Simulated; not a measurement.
# SiRu: energies, forces and stress near the listed structure, part 2 of 2

A set of self-consistent runs on SiRu under further strains and shifts, swapped elements, distortions that keep the symmetry, other functionals, to map its energy surface near the listed cell.

DFT PBEsol, scalar-relativistic, plane waves, PAW. The steps go on from the part before.

**6. Substitution of an element, cell strained: Ru → Os**

The input, input.yaml:

```yaml
crystal:
  lattice:
    - [2.8917976722, 0.0, 0.0]
    - [0.0, 2.8917976722, 0.0]
    - [0.0, 0.0, 2.8917976722]
  atoms:
    - { symbol: Si, position: [0.5, 0.5, 0.5] }
    - { symbol: Os, position: [0.0, 0.0, 0.0] }
basis:
  ecutwfc: 420
kpoints:
  mp_grid: { grid: [14, 14, 14] }
hamiltonian:
  xc: pbesol
scf:
  occupations: { method: gaussian, width: 0.1 }
output:
  forces: true
  stress: true
  eigenvalues: true
```

Command:

```bash
$ dft run input.yaml --threads 1 --pin off --max-ram 1331MiB --backend cpu --events-out ev --progress --plain --runs-dir out
```

Log (excerpt; [...] marks lines left out):

```text
Warning: RAYON_NUM_THREADS=1 ignored (pool sized by the plan → 1); use --threads N
[...]
Pseudopotentials: kind: paw
Pseudopotential: Si, paw, valence charge 4, recommended cutoff 420 eV (normal), Si.paw
Pseudopotential: Os, paw, valence charge 16, recommended cutoff 420 eV (normal), Os.paw
Functional definition: PBEsol
[...]
Crystal: 2 atoms, lattice volume = 24.183 Å³
Basis set: ecut = 420 eV, 461 PW (Γ), exchange–correlation on 40×40×40 points (8 copies of the dense FFT grid, shifted against one another)
Bands: 14, of which v1, the nominal top of the filled ones, is band 10 counted from 1 (9 counted from 0)
Symmetry: 48 space group operations
Space group: Pm-3m (ITA 221), of the structure as read, at distance tolerance 2.9e-5 Å
k-points: 120 of 2744
[...]
SCF iter   1: F=—  HF=-11873.330306 eV  |F-HF|=—  |Δ(HF+E_count)|=         —  Δρ=9.72e-3  dr2=3.04e-2  ethr=1.77e-3  ⟨swp⟩=5.0  Hψ=8849  notcnv=0
[...]
SCF iter   6: F=-11873.322691 eV  HF=-11873.322691 eV  |F-HF|=1.82e-12  |Δ(HF+E_count)|=  6.53e-10  Δρ=3.52e-7  dr2=9.84e-12  ethr=1.33e-11  ⟨swp⟩=2.0  Hψ=5041  notcnv=0
[...]
SCF converged after 6 iterations
Free energy (F): -11873.322691 eV
[...]
E sigma→0 (E₀):  -11873.321868 eV
Entropy (-TS):   -0.001647 eV (-0.823 meV/atom)
Fermi energy:    21.934380 eV
[...]
--- Forces (eV/Å), atoms counted from 1 ---
  atom   1  Si    -0.00000000     0.00000000     0.00000000
  atom   2  Os    -0.00000000     0.00000000     0.00000000
[...]
--- Stress (GPa, compression-positive) ---
       14.966024      -0.000000      -0.000000
       -0.000000      14.966024      -0.000000
        0.000000       0.000000      14.966024
  P = ⅓ Tr σ = 14.9660 GPa (149.660 kbar)
--- Band table (eV; the first three rows and the last of 120) ---
  k-point 0: bands = ["-64.3646", "-23.7537", "-23.7537", "-23.7537", "7.2411", "15.8053", "15.8053", "21.2639", "21.2639", "21.2639", "24.1147", "24.1147", "24.1147", "31.9291"]
[...]
```

It took 1.7 s on 1 thread of an x86-64 CPU, shared host; peak memory 0.37 GiB.

**7. A distortion that keeps the symmetry**

What differs from the listed cell: strain xx, yy, zz, yz, xz, xy = -2.4, -2.4, -2.4, +0.0, +0.0, +0.0 %.

The input, input.yaml:

```yaml
crystal:
  lattice:
    - [2.8464870272, 0.0, 0.0]
    - [0.0, 2.8464870272, 0.0]
    - [0.0, 0.0, 2.8464870272]
  atoms:
    - { symbol: Si, position: [0.5, 0.5, 0.5] }
    - { symbol: Ru, position: [0.0, 0.0, 0.0] }
basis:
  ecutwfc: 420
kpoints:
  mp_grid: { grid: [14, 14, 14] }
hamiltonian:
  xc: pbesol
scf:
  occupations: { method: gaussian, width: 0.1 }
output:
  forces: true
  stress: true
  eigenvalues: true
```

Command:

```bash
$ dft run input.yaml --threads 1 --pin off --max-ram 1331MiB --backend cpu --events-out ev --progress --plain --runs-dir out
```

Log (excerpt; [...] marks lines left out):

```text
Warning: RAYON_NUM_THREADS=1 ignored (pool sized by the plan → 1); use --threads N
[...]
[... 4 set-up lines as earlier in the session ...]
[...]
Crystal: 2 atoms, lattice volume = 23.064 Å³
Basis set: ecut = 420 eV, 461 PW (Γ), exchange–correlation on 40×40×40 points (8 copies of the dense FFT grid, shifted against one another)
Bands: 14, of which v1, the nominal top of the filled ones, is band 10 counted from 1 (9 counted from 0)
[... 1 set-up line as earlier in the session ...]
Space group: Pm-3m (ITA 221), of the structure as read, at distance tolerance 2.8e-5 Å
k-points: 120 of 2744
[...]
SCF iter   1: F=—  HF=-6439.340774 eV  |F-HF|=—  |Δ(HF+E_count)|=         —  Δρ=1.10e-2  dr2=3.11e-2  ethr=1.77e-3  ⟨swp⟩=5.1  Hψ=9385  notcnv=0
[...]
SCF iter   6: F=-6439.331877 eV  HF=-6439.331877 eV  |F-HF|=2.55e-10  |Δ(HF+E_count)|=   5.05e-9  Δρ=2.07e-6  dr2=3.69e-10  ethr=1.64e-10  ⟨swp⟩=2.1  Hψ=5990  notcnv=0
[...]
SCF converged after 6 iterations
Free energy (F): -6439.331877 eV
[...]
E sigma→0 (E₀):  -6439.331372 eV
Entropy (-TS):   -0.001010 eV (-0.505 meV/atom)
Fermi energy:    21.423608 eV
[...]
--- Forces (eV/Å), atoms counted from 1 ---
  atom   1  Si    -0.00000000     0.00000000    -0.00000000
  atom   2  Ru    -0.00000000     0.00000000     0.00000000
[...]
--- Stress (GPa, compression-positive) ---
       21.203956       0.000000       0.000000
       -0.000000      21.203956       0.000000
        0.000000       0.000000      21.203956
  P = ⅓ Tr σ = 21.2040 GPa (212.040 kbar)
--- Band table (eV; the first three rows and the last of 120) ---
  k-point 0: bands = ["-51.6788", "-21.6274", "-21.6274", "-21.6274", "7.4447", "15.5265", "15.5265", "20.3000", "20.3000", "20.3000", "24.0768", "24.0768", "24.0768", "30.9624"]
[...]
```

It took 1.6 s on 1 thread of an x86-64 CPU, shared host; peak memory 0.36 GiB.

**8. A change within the space group**

What differs from the listed cell: strain xx, yy, zz, yz, xz, xy = +3.0, +3.0, +3.0, +0.0, +0.0, +0.0 %.

input.yaml, as its differences from that of step 7:

```diff
@@ -2,5 +2,5 @@
   lattice:
-    - [2.8464870272, 0.0, 0.0]
-    - [0.0, 2.8464870272, 0.0]
-    - [0.0, 0.0, 2.8464870272]
+    - [3.0034911471, 0.0, 0.0]
+    - [0.0, 3.0034911471, 0.0]
+    - [0.0, 0.0, 3.0034911471]
   atoms:
@@ -20 +20,2 @@
   eigenvalues: true
+  populations: true
```

Command:

```bash
$ dft run input.yaml --threads 1 --pin off --max-ram 1331MiB --backend cpu --events-out ev --progress --plain --runs-dir out
```

Log (excerpt; [...] marks lines left out):

```text
Warning: RAYON_NUM_THREADS=1 ignored (pool sized by the plan → 1); use --threads N
[...]
[... 4 set-up lines as earlier in the session ...]
[...]
Crystal: 2 atoms, lattice volume = 27.094 Å³
Basis set: ecut = 420 eV, 515 PW (Γ), exchange–correlation on 48×48×48 points (8 copies of the dense FFT grid, shifted against one another)
Bands: 14, of which v1, the nominal top of the filled ones, is band 10 counted from 1 (9 counted from 0)
[... 1 set-up line as earlier in the session ...]
Space group: Pm-3m (ITA 221), of the structure as read, at distance tolerance 3.0e-5 Å
k-points: 120 of 2744
[...]
SCF iter   1: F=—  HF=-6439.256767 eV  |F-HF|=—  |Δ(HF+E_count)|=         —  Δρ=8.86e-3  dr2=2.45e-2  ethr=1.77e-3  ⟨swp⟩=5.1  Hψ=9216  notcnv=0
[...]
SCF converged after 6 iterations
Free energy (F): -6439.251955 eV
[...]
E sigma→0 (E₀):  -6439.250652 eV
Entropy (-TS):   -0.002605 eV (-1.303 meV/atom)
Fermi energy:    17.494033 eV
[...]
--- Forces (eV/Å), atoms counted from 1 ---
  atom   1  Si     0.00000000     0.00000000     0.00000000
  atom   2  Ru    -0.00000000     0.00000000    -0.00000000
[...]
--- Stress (GPa, compression-positive) ---
      -20.970488       0.000000       0.000000
        0.000000     -20.970488       0.000000
        0.000000       0.000000     -20.970488
  P = ⅓ Tr σ = -20.9705 GPa (-209.705 kbar)
--- Band table (eV; the first three rows and the last of 120) ---
  k-point 0: bands = ["-55.1735", "-25.1357", "-25.1357", "-25.1357", "5.0496", "12.9894", "12.9894", "16.7233", "16.7233", "16.7233", "19.9882", "19.9882", "19.9882", "26.6226"]
[...]
--- Löwdin populations: 2 sites ---
  site symbol       q [e]
     0     Si      3.8266
     1     Ru     16.0040
  spilling = 0.008468 (of n_electrons = 20.000000)
```

Run time: 1.8 s. Hardware: 1 thread of an x86-64 CPU, shared host; peak memory 0.37 GiB.

Per atom:

| atom | Löwdin electrons |
| --- | --- |
| Si1 | 3.83 |
| Ru2 | 16.00 |

The Löwdin counts miss 0.17 of the 20 electrons, which the atomic orbitals do not span, so they are no charges.

**9. A change within a subgroup**

What differs from the listed cell: strain xx, yy, zz, yz, xz, xy = +0.7, +9.7, +0.7, +0.0, +0.0, +0.0 %.

The input, input.yaml:

```yaml
crystal:
  lattice:
    - [2.9374700982, 0.0, 0.0]
    - [0.0, 3.1999212645, 0.0]
    - [0.0, 0.0, 2.9374700982]
  atoms:
    - { symbol: Si, position: [0.5, 0.5, 0.5] }
    - { symbol: Ru, position: [0.0, 0.0, 0.0] }
basis:
  ecutwfc: 420
kpoints:
  mp_grid: { grid: [12, 12, 12] }
hamiltonian:
  xc: pbesol
scf:
  occupations: { method: gaussian, width: 0.1 }
output:
  forces: true
  stress: true
  eigenvalues: true
```

Command:

```bash
$ dft run input.yaml --threads 1 --pin off --max-ram 1331MiB --backend cpu --events-out ev --progress --plain --runs-dir out
```

Log (excerpt; [...] marks lines left out):

```text
Warning: RAYON_NUM_THREADS=1 ignored (pool sized by the plan → 1); use --threads N
[...]
[... 4 set-up lines as earlier in the session ...]
[...]
Crystal: 2 atoms, lattice volume = 27.611 Å³
Basis set: ecut = 420 eV, 535 PW (Γ), exchange–correlation on 40×48×40 points (8 copies of the dense FFT grid, shifted against one another)
Bands: 14, of which v1, the nominal top of the filled ones, is band 10 counted from 1 (9 counted from 0)
Symmetry: 16 space group operations
Space group: P4/mmm (ITA 123), of the structure as read, at distance tolerance 3.0e-5 Å
k-points: 196 of 1728
[...]
SCF iter   1: F=—  HF=-6439.072317 eV  |F-HF|=—  |Δ(HF+E_count)|=         —  Δρ=1.09e-2  dr2=3.37e-2  ethr=1.77e-3  ⟨swp⟩=5.1  Hψ=15051  notcnv=0
[...]
SCF iter   6: F=-6439.065553 eV  HF=-6439.065553 eV  |F-HF|=8.02e-10  |Δ(HF+E_count)|=   1.84e-9  Δρ=2.20e-6  dr2=1.15e-9  ethr=1.48e-10  ⟨swp⟩=2.2  Hψ=9720  notcnv=0
[...]
SCF converged after 6 iterations
Free energy (F): -6439.065553 eV
[...]
E sigma→0 (E₀):  -6439.063924 eV
Entropy (-TS):   -0.003258 eV (-1.629 meV/atom)
Fermi energy:    17.084961 eV
[...]
--- Forces (eV/Å), atoms counted from 1 ---
  atom   1  Si     0.00000000     0.00000000     0.00000000
  atom   2  Ru    -0.00000000     0.00000000    -0.00000000
[...]
--- Stress (GPa, compression-positive) ---
      -15.919133       0.000000       0.000000
        0.000000     -36.781234       0.000000
        0.000000       0.000000     -15.919133
  P = ⅓ Tr σ = -22.8732 GPa (-228.732 kbar)
--- Band table (eV; the first three rows and the last of 196) ---
  k-point 0: bands = ["-55.5212", "-25.6052", "-25.4159", "-25.4159", "4.7731", "12.6459", "12.7663", "16.2035", "16.2035", "16.7801", "18.1412", "20.3042", "20.3042", "25.5767"]
[...]
```

It took 2.1 s on 1 thread of an x86-64 CPU, shared host; peak memory 0.4 GiB.

**10. All points side by side**

What follows sums up all 2 parts.

```
step                                                case  energy (meV/atom)  pressure (GPa)  largest force (eV/Å)  gap on the mesh (eV)
   2                          a change within a subgroup               +0.0           -13.5                  0.00                  0.00
   3     another functional, on a distorted cell: r2SCAN                n/a             7.9                  0.00                  0.00
   4                          a change within a subgroup              +15.7           -14.4                  0.16                  0.00
   6  substitution of an element, cell strained: Ru → Os                n/a            15.0                  0.00                  0.00
   7                a distortion that keeps the symmetry             +13.2*            21.2                  0.00                  0.00
   8                     a change within the space group             +53.6*           -21.0                  0.00                  0.00
   9                          a change within a subgroup             +146.9           -22.9                  0.00                  0.00
```

Energies are counted from step 2, with the smearing taken to zero; a star marks another k mesh, which can shift energies by itself, so starred rows don't rank against the others. Other atoms or functionals have another zero of energy (n/a). A gap of 0.00 means none on the mesh at this level.

What this shows: Among the distorted cells of the listed formula and level the largest force, 0.16 eV/Å, comes in step 4, shared by 2 atoms. The pressure is 21.2 GPa in the smallest cell and -22.9 GPa in the largest; between them shape and moved atoms count too. The distorted cells of the listed formula and level show no gap on the mesh. Spin-orbit coupling is left out for Os.
